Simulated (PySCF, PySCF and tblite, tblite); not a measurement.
# 2,2-difluorocyclohexanone (C6H8F2O): conformers and averaged spectra, part 2 of 2

PySCF and tblite. Atoms count from 0. Earlier steps stand in the parts before.

### Step 9. Couplings, conformer 1: B3LYP/pcJ-1+pcSseg-1

Job settings and geometry (Å):

```
{"job": {"xc": "B3LYP", "basis": {"default": "pcSseg-1", "H": "pcJ-1", "F": "pcJ-1"}, "nuclei": ["H", "F", "P", "Si", "B"], "kind": "j"}, "charge": 0, "multiplicity": 1}
O      0.634297     2.593233    -0.297340
C      0.313243     1.506599     0.099138
C     -1.102852     1.032574     0.300213
C     -1.351350    -0.279265    -0.454930
C     -0.320979    -1.346143    -0.098855
C      1.100470    -0.852318    -0.343816
C      1.363935     0.426494     0.420135
F      2.599501     0.888043     0.178552
F      1.270322     0.177818     1.762983
H     -1.240841     0.862560     1.382394
H     -1.785203     1.834620    -0.012864
H     -2.368773    -0.640298    -0.239721
H     -1.314446    -0.080431    -1.540147
H     -0.502305    -2.261994    -0.681521
H     -0.423235    -1.622340     0.963718
H      1.263336    -0.637418    -1.412979
H      1.857881    -1.589703    -0.034869
```

What it wrote:

```text
coarse grid: 14736 points
cycle   1  E = -508.0422418959  dE =  1.329e+00  |g| = 1.102e+00  |ddm| = 3.356e+00
cycle   2  E = -507.3246915492  dE =  7.176e-01  |g| = 2.273e+00  |ddm| = 2.906e+00
cycle   3  E = -508.2456002406  dE = -9.209e-01  |g| = 2.950e-01  |ddm| = 2.319e+00
cycle   4  E = -508.2611162678  dE = -1.552e-02  |g| = 1.244e-01  |ddm| = 3.029e-01
cycle   5  E = -508.2637524457  dE = -2.636e-03  |g| = 2.633e-02  |ddm| = 1.020e-01
cycle   6  E = -508.2638787258  dE = -1.263e-04  |g| = 9.044e-03  |ddm| = 2.457e-02
cycle   7  E = -508.2638931340  dE = -1.441e-05  |g| = 2.010e-03  |ddm| = 7.505e-03
cycle   8  E = -508.2638938891  dE = -7.551e-07  |g| = 6.009e-04  |ddm| = 2.355e-03
final grid: 144640 points
cycle   9  E = -508.3523251409  dE = -1.121e-04  |g| = 8.874e-03  |ddm| = 2.909e-02
cycle  10  E = -508.3522922789  dE =  3.286e-05  |g| = 1.602e-02  |ddm| = 1.656e-02
cycle  11  E = -508.3523392354  dE = -4.696e-05  |g| = 2.443e-03  |ddm| = 1.196e-02
cycle  12  E = -508.3523403139  dE = -1.078e-06  |g| = 4.672e-04  |ddm| = 2.166e-03
cycle  13  E = -508.3523403448  dE = -3.099e-08  |g| = 1.591e-04  |ddm| = 3.965e-04
cycle  14  E = -508.3523403492  dE = -4.402e-09  |g| = 4.080e-05  |ddm| = 1.255e-04
cycle  15  E = -508.3523403496  dE = -3.308e-10  |g| = 6.388e-06  |ddm| = 3.925e-05
converged SCF energy = -508.3523403496

Indirect spin-spin couplings (Hz)
  i      j    bonds     total        FC       PSO       DSO        SD
  7 F    8 F    2    231.912    43.039   108.694    -0.224    80.404
  7 F    9 H    4     -1.352    -0.616     0.590    -1.222    -0.103
  7 F   10 H    4      4.507     4.546     1.247    -1.391     0.106
  7 F   11 H    5      1.626     1.933     1.068    -1.386     0.011
  7 F   12 H    5      0.501     0.566     0.726    -0.733    -0.057
  7 F   13 H    4      2.647     2.494     1.253    -1.276     0.176
  7 F   14 H    4     -1.660    -0.982     0.626    -1.218    -0.086
  7 F   15 H    3      2.897     2.197     0.737     0.358    -0.394
  7 F   16 H    3      6.690     7.211    -0.312     0.218    -0.427
  8 F    9 H    4      7.138     7.200    -1.483     1.498    -0.077
  8 F   10 H    4      0.373     0.232     1.360    -1.124    -0.094
  8 F   11 H    5     -0.746    -0.870     0.978    -0.771    -0.083
  8 F   12 H    5      2.450     2.236     1.482    -1.151    -0.117
  8 F   13 H    4      0.950     1.034     1.179    -1.119    -0.144
  8 F   14 H    4      1.878     1.765    -1.246     1.508    -0.148
  8 F   15 H    3     34.085    35.954     0.219    -1.887    -0.201
  8 F   16 H    3     13.632    13.578     0.127     0.301    -0.374
  9 H   10 H    2    -14.976   -15.010     1.777    -1.743         -
  9 H   11 H    3      7.198     7.211    -0.033     0.020         -
  9 H   12 H    3     15.838    16.175     2.116    -2.453         -
  9 H   13 H    4     -0.466    -0.264     1.166    -1.369         -
  9 H   15 H    5     -0.337    -0.105     1.169    -1.402         -
 10 H   11 H    3      2.638     2.719     0.248    -0.329         -
 10 H   12 H    3      4.658     4.670    -0.031     0.018         -
 10 H   13 H    4      1.812     2.008     1.414    -1.610         -
 10 H   14 H    4     -0.628    -0.429     1.185    -1.385         -
 10 H   16 H    5      0.225     0.478     1.475    -1.727         -
 11 H   12 H    2    -15.217   -15.200     1.802    -1.819         -
 11 H   13 H    3      3.087     3.172     0.201    -0.286         -
 11 H   14 H    3      4.255     4.290     0.003    -0.039         -
 11 H   15 H    4     -0.374    -0.168     1.158    -1.364         -
 11 H   16 H    4      2.704     2.900     1.408    -1.604         -
 12 H   13 H    3      4.239     4.279     0.041    -0.081         -
 12 H   14 H    3     14.872    15.232     2.136    -2.497         -
 12 H   16 H    4     -0.582    -0.381     1.150    -1.351         -
 13 H   14 H    2    -15.530   -15.532     1.732    -1.730         -
 13 H   15 H    3      5.063     5.094     0.030    -0.060         -
 13 H   16 H    3      2.928     2.994     0.120    -0.185         -
 14 H   15 H    3     15.375    15.719     2.091    -2.435         -
 14 H   16 H    3      4.387     4.390    -0.160     0.157         -
 15 H   16 H    2    -15.700   -15.757     1.539    -1.482         -
```

It took 52 s on 1 thread of Arm Neoverse V2, shared host; peak memory 1.1 GiB.

Key values: HOMO -7.31 eV, LUMO -1.32 eV; dipole 4.15 D.

### Step 10. Couplings, conformer 2: B3LYP/pcJ-1+pcSseg-1

Job settings and geometry (Å):

```
{"job": {"xc": "B3LYP", "basis": {"default": "pcSseg-1", "H": "pcJ-1", "F": "pcJ-1"}, "nuclei": ["H", "F", "P", "Si", "B"], "kind": "j"}, "charge": 0, "multiplicity": 1}
O      2.612404    -0.016823     0.462075
C      1.509932     0.064910    -0.005555
C      0.744121     1.356273    -0.188659
C     -0.771864     1.146487    -0.251679
C     -1.186438     0.030436     0.704033
C     -0.592016    -1.324166     0.293725
C      0.725719    -1.180785    -0.449646
F      0.478098    -1.004803    -1.786668
F      1.474930    -2.285172    -0.326093
H      1.036498     2.009202     0.649123
H      1.124873     1.840620    -1.104473
H     -1.287660     2.084432     0.001726
H     -1.075864     0.885156    -1.276832
H     -2.281852    -0.047330     0.766492
H     -0.839466     0.291399     1.719167
H     -1.263864    -1.872487    -0.385900
H     -0.414548    -1.965321     1.169253
```

What it wrote:

```text
coarse grid: 14736 points
cycle   1  E = -508.0331431458  dE =  1.323e+00  |g| = 1.106e+00  |ddm| = 3.409e+00
cycle   2  E = -507.3042862011  dE =  7.289e-01  |g| = 2.287e+00  |ddm| = 2.939e+00
cycle   3  E = -508.2378317881  dE = -9.335e-01  |g| = 2.991e-01  |ddm| = 2.358e+00
cycle   4  E = -508.2537938654  dE = -1.596e-02  |g| = 1.250e-01  |ddm| = 3.158e-01
cycle   5  E = -508.2564273858  dE = -2.634e-03  |g| = 2.700e-02  |ddm| = 1.037e-01
cycle   6  E = -508.2565597928  dE = -1.324e-04  |g| = 9.164e-03  |ddm| = 2.447e-02
cycle   7  E = -508.2565745727  dE = -1.478e-05  |g| = 2.008e-03  |ddm| = 7.421e-03
cycle   8  E = -508.2565753186  dE = -7.459e-07  |g| = 6.044e-04  |ddm| = 2.339e-03
final grid: 144640 points
cycle   9  E = -508.3457808142  dE = -1.150e-04  |g| = 8.218e-03  |ddm| = 3.152e-02
cycle  10  E = -508.3457488279  dE =  3.199e-05  |g| = 1.542e-02  |ddm| = 1.647e-02
cycle  11  E = -508.3457932667  dE = -4.444e-05  |g| = 2.223e-03  |ddm| = 1.202e-02
cycle  12  E = -508.3457941752  dE = -9.085e-07  |g| = 4.559e-04  |ddm| = 1.954e-03
cycle  13  E = -508.3457942062  dE = -3.099e-08  |g| = 1.511e-04  |ddm| = 3.830e-04
cycle  14  E = -508.3457942099  dE = -3.646e-09  |g| = 3.841e-05  |ddm| = 1.199e-04
cycle  15  E = -508.3457942102  dE = -2.847e-10  |g| = 5.191e-06  |ddm| = 3.816e-05
converged SCF energy = -508.3457942102

Indirect spin-spin couplings (Hz)
  i      j    bonds     total        FC       PSO       DSO        SD
  7 F    8 F    2    231.916    44.230   106.476    -0.196    81.406
  7 F    9 H    4     -2.522    -2.456     1.453    -1.348    -0.171
  7 F   10 H    4      1.141     1.154    -0.562     0.627    -0.078
  7 F   11 H    5      3.923     3.826     1.110    -0.997    -0.016
  7 F   12 H    5      6.712     6.917    -2.177     1.903     0.070
  7 F   14 H    4      2.184     2.172     1.438    -1.275    -0.151
  7 F   15 H    3     33.653    34.749    -1.276     0.960    -0.780
  7 F   16 H    3     27.983    29.172     0.781    -1.733    -0.237
  8 F    9 H    4      3.318     3.491     1.044    -1.337     0.121
  8 F   11 H    5      0.778     1.140     1.072    -1.454     0.020
  8 F   13 H    4      3.352     3.288     1.185    -1.301     0.181
  8 F   14 H    4     -0.722    -0.754     0.944    -0.781    -0.130
  8 F   15 H    3     -1.446    -1.289     0.317    -0.351    -0.123
  8 F   16 H    3     15.125    15.299    -0.246     0.783    -0.711
  9 H   10 H    2    -21.719   -21.790     1.693    -1.622         -
  9 H   11 H    3      8.768     8.742    -0.274     0.300         -
  9 H   12 H    3     13.267    13.587     1.990    -2.311         -
  9 H   13 H    4     -0.760    -0.565     1.111    -1.305         -
  9 H   14 H    4     -0.257    -0.398    -0.990     1.130         -
  9 H   16 H    5     -0.189    -0.035     0.690    -0.844         -
 10 H   11 H    3      0.780     0.925     0.623    -0.768         -
 10 H   12 H    3      8.457     8.386    -0.506     0.577         -
 10 H   13 H    4      2.067     2.272     1.451    -1.657         -
 10 H   14 H    4     -0.242    -0.023     1.328    -1.546         -
 10 H   15 H    5     -0.867    -0.665     1.052    -1.254         -
 11 H   12 H    2    -15.390   -15.407     1.745    -1.728         -
 11 H   13 H    3      4.468     4.518     0.040    -0.090         -
 11 H   14 H    3      3.141     3.223     0.187    -0.269         -
 11 H   15 H    4     -0.713    -0.514     1.111    -1.310         -
 11 H   16 H    4      1.216     1.418     1.398    -1.599         -
 12 H   13 H    3      2.855     2.931     0.182    -0.258         -
 12 H   14 H    3     16.106    16.463     2.139    -2.496         -
 12 H   15 H    4     -0.198    -0.272    -0.788     0.863         -
 12 H   16 H    4     -0.627    -0.388     1.348    -1.587         -
 13 H   14 H    2    -15.711   -15.716     1.761    -1.756         -
 13 H   15 H    3     10.875    10.812    -0.472     0.536         -
 13 H   16 H    3      0.444     0.614     0.725    -0.895         -
 14 H   15 H    3     12.501    12.816     1.882    -2.197         -
 14 H   16 H    3     10.805    10.704    -0.634     0.735         -
 15 H   16 H    2    -16.548   -16.591     1.547    -1.504         -
```

Run time: 52 s. Hardware: 1 thread of Arm Neoverse V2, shared host; peak memory 1.1 GiB.

This run: HOMO -7.30 eV, LUMO -1.37 eV; dipole 4.01 D.

### Step 11. Averages: properties at PBE0/pcSseg-1 in chloroform

Job settings and geometry (Å):

```
{"job": {"study": "conf", "smiles": "O=C1CCCCC1(F)F", "search": {"seed": 4758, "n_embed": 90, "ff_keep": 14, "window": 3.0, "nmax": 8, "temps": [250, 273.15, 298.15, 323.15, 373.15], "t_ref": 298.15, "order": 0.001, "geom": true}, "level": {"nmr": {"xc": "PBE0", "basis": "pcSseg-1", "solvent": "chloroform"}, "sp": {"xc": "B3LYP", "basis": "def2-SVPD", "solvent": "chloroform"}, "j": {"xc": "B3LYP", "basis": {"default": "pcSseg-1", "H": "pcJ-1", "F": "pcJ-1"}, "nuclei": ["H", "F", "P", "Si", "B"], "top": 4}}, "kind": "conf"}, "charge": 0, "multiplicity": 1}
O      0.634297     2.593233    -0.297340
C      0.313243     1.506599     0.099138
C     -1.102852     1.032574     0.300213
C     -1.351350    -0.279265    -0.454930
C     -0.320979    -1.346143    -0.098855
C      1.100470    -0.852318    -0.343816
C      1.363935     0.426494     0.420135
F      2.599501     0.888043     0.178552
F      1.270322     0.177818     1.762983
H     -1.240841     0.862560     1.382394
H     -1.785203     1.834620    -0.012864
H     -2.368773    -0.640298    -0.239721
H     -1.314446    -0.080431    -1.540147
H     -0.502305    -2.261994    -0.681521
H     -0.423235    -1.622340     0.963718
H      1.263336    -0.637418    -1.412979
H      1.857881    -1.589703    -0.034869
```

What it wrote:

```text
conformer  sym    E(xTB)   E(DFT)   G(298.15 K)  weight  dipole/D
    1     C1      0.000    0.000    0.000   0.9984    5.361
    2     C1      2.637    4.021    3.799   0.0016    5.135

mean shielding (ppm) by class
class atoms           250 K   273.15 K   298.15 K   323.15 K   373.15 K
  0 O  0           -300.996     -301.0   -301.007   -301.018    -301.05
  1 C  1            -25.034    -25.035    -25.036    -25.038    -25.043
  2 C  2            141.548    141.549    141.551    141.553    141.559
  3 C  3            155.456    155.459    155.464    155.471    155.493
  4 C  4            160.574    160.575    160.576    160.578    160.585
  5 C  5            145.257    145.259     145.26    145.263    145.272
  6 C  6             65.441     65.441     65.441     65.441     65.442
  7 F  7,8          311.533    311.529    311.523    311.514    311.486
  8 H  9,10           28.67      28.67      28.67      28.67      28.67
  9 H  11,12         29.437     29.437     29.437     29.437     29.436
 10 H  13,14         29.432     29.432     29.433     29.433     29.434
 11 H  15,16         29.146     29.146     29.146     29.146     29.145
```

It took 3.2 min on 1 thread of Arm Neoverse V2, shared host. This counts the runs that the step sums up.

The search (ETKDG and KDG, MMFF94s, GFN2-xTB) embedded 90 structures, kept 2 distinct ones after the force field and 2 after xTB; 2 were carried on (window 3.0 kcal/mol at the search's own energies). Energies: B3LYP/def2-SVPD in chloroform with D3(BJ).

The conformers at 298 K:

```tsv
no.	group	mirror pair	ΔE xTB	ΔE DFT	ΔG	weight (%)	μ (D)	A, B, C (GHz)
1	C1	yes	0.00	0.00	0.00	99.8	5.36	2.22, 1.70, 1.25
2	C1	yes	2.64	4.02	3.80	0.2	5.13	2.20, 1.69, 1.31
```

Energies in kcal/mol. ΔG holds xTB vibrations and rotation, symmetry numbers and mirror pairs.

Weights (%) by temperature:

```tsv
no.	250 K	273 K	298 K	323 K	373 K
1	100.0	99.9	99.8	99.7	99.4
2	0.0	0.1	0.2	0.3	0.6
```

Other ways of weighting, at the same temperature:

```tsv
scheme	1	2	mean μ (D)
DFT free energy	100	0	5.36
DFT energy, symmetry counted	100	0	5.36
DFT energy alone	100	0	5.36
xTB energy, symmetry counted	99	1	5.36
xTB free energy	98	2	5.36
lowest conformer only	100	0	5.36
equal weights	50	50	5.25
```

Shifts against references run at the same level ($^{13}$C TMS 185.2, $^{17}$O H2O 341.0, $^{1}$H TMS 31.25, $^{19}$F CFCl3 179.6 ppm of shielding), by class of atoms, at 298 K:

```tsv
atoms	environment	no. 1	no. 2	average	measured
C1	ketone carbonyl carbon	210.2	211.8	210.2	–
C6	fully substituted sp3 carbon bonded to 2 F, α to a carbonyl	119.7	119.6	119.7	–
C2	sp3 CH2 α to a carbonyl	43.6	41.7	43.6	–
C5	sp3 CH2 in a ring	39.9	37.3	39.9	–
C3	sp3 CH2 in a ring	29.7	22.9	29.7	–
C4	sp3 CH2 in a ring	24.6	22.5	24.6	–
H9, H10	hydrogen on an sp3 CH2 α to a carbonyl	2.58	2.59	2.58	–
H15, H16	hydrogen on an sp3 CH2 in a ring	2.10	2.29	2.10	–
H13, H14	hydrogen on an sp3 CH2 in a ring	1.82	1.57	1.81	–
H11, H12	hydrogen on an sp3 CH2 in a ring	1.81	1.90	1.81	–
O0	ketone oxygen	642.0	651.7	642.0	–
F7, F8	fluorine of a CF2 group	-131.9	-123.4	-131.9	-111.0
```

Measured: G. Saielli, R. Bini, A. Bagno, Computational 19F NMR. 2. Organic compounds, RSC Adv. 2014, ESI (exp. from Berger-Braun-Kalinowski 1994 and Everett 1995).

Couplings (Hz, B3LYP/pcJ-1+pcSseg-1; one pair named for each class, the eight largest averages at most for each number of bonds), from conformers that hold 100 % of the weight:

```tsv
pair	bonds	no. 1	no. 2	average
F7–F8	2	231.9	231.9	231.9
H15–H16	2	-15.7	-16.6	-15.7
H13–H14	2	-15.5	-15.7	-15.5
H11–H12	2	-15.2	-15.4	-15.2
H9–H10	2	-15.0	-21.7	-15.0
F7–H16	3	20.4	13.3	20.4
H9–H12	3	9.2	7.0	9.2
H13–H16	3	9.2	6.5	9.2
H11–H13	3	9.0	10.3	9.0
F7–H15	3	8.3	24.4	8.3
H9–H11	3	5.9	8.6	5.9
H13–H15	3	4.7	10.8	4.7
H11–H14	3	4.2	3.0	4.2
F7–H10	4	5.8	2.2	5.8
F7–H13	4	2.3	-0.4	2.3
H11–H16	4	1.4	0.5	1.4
H9–H14	4	0.9	0.9	0.9
H9–H13	4	-0.6	-0.5	-0.6
```

Effective distances for nuclear Overhauser effects, ⟨r⁻⁶⟩^(−1/6) as a mean over all pairs of two classes, so longer than the nearest pair where a class holds remote atoms (Å): H11···H13 2.58; H9···H11 2.59; H13···H15 2.59; H11···H15 3.20; H9···H13 3.21.

### Step 12. Outcome

The summary covers parts 1 to 2.

```
                                              quantity                                                 value
                                            conformers  2; the first in weight is no. 1 (C1), 100 % at 298 K
                               root-mean-square dipole                                                5.36 D
averaged $^{13}$C shifts (PBE0/pcSseg-1 in chloroform)              210.2, 119.7, 43.6, 39.9, 29.7, 24.6 ppm
 averaged $^{1}$H shifts (PBE0/pcSseg-1 in chloroform)                            2.58, 2.10, 1.81, 1.81 ppm
averaged $^{19}$F shifts (PBE0/pcSseg-1 in chloroform)                                            -131.9 ppm
```

What this shows: At 298 K conformer 1 holds 100 % of the ensemble (100 % at 250 K, 99 % at 373 K). Against 1 measured $^{19}$F shift the average misses by 20.9 ppm, the leading conformer alone by 20.9 ppm. Vibration is missing from the shifts, so part of that gap is not the functional's. Among vicinal couplings, F7–H15 differs most between the conformers listed (8.3 for no. 1, 24.4 for no. 2; average 8.3 Hz).
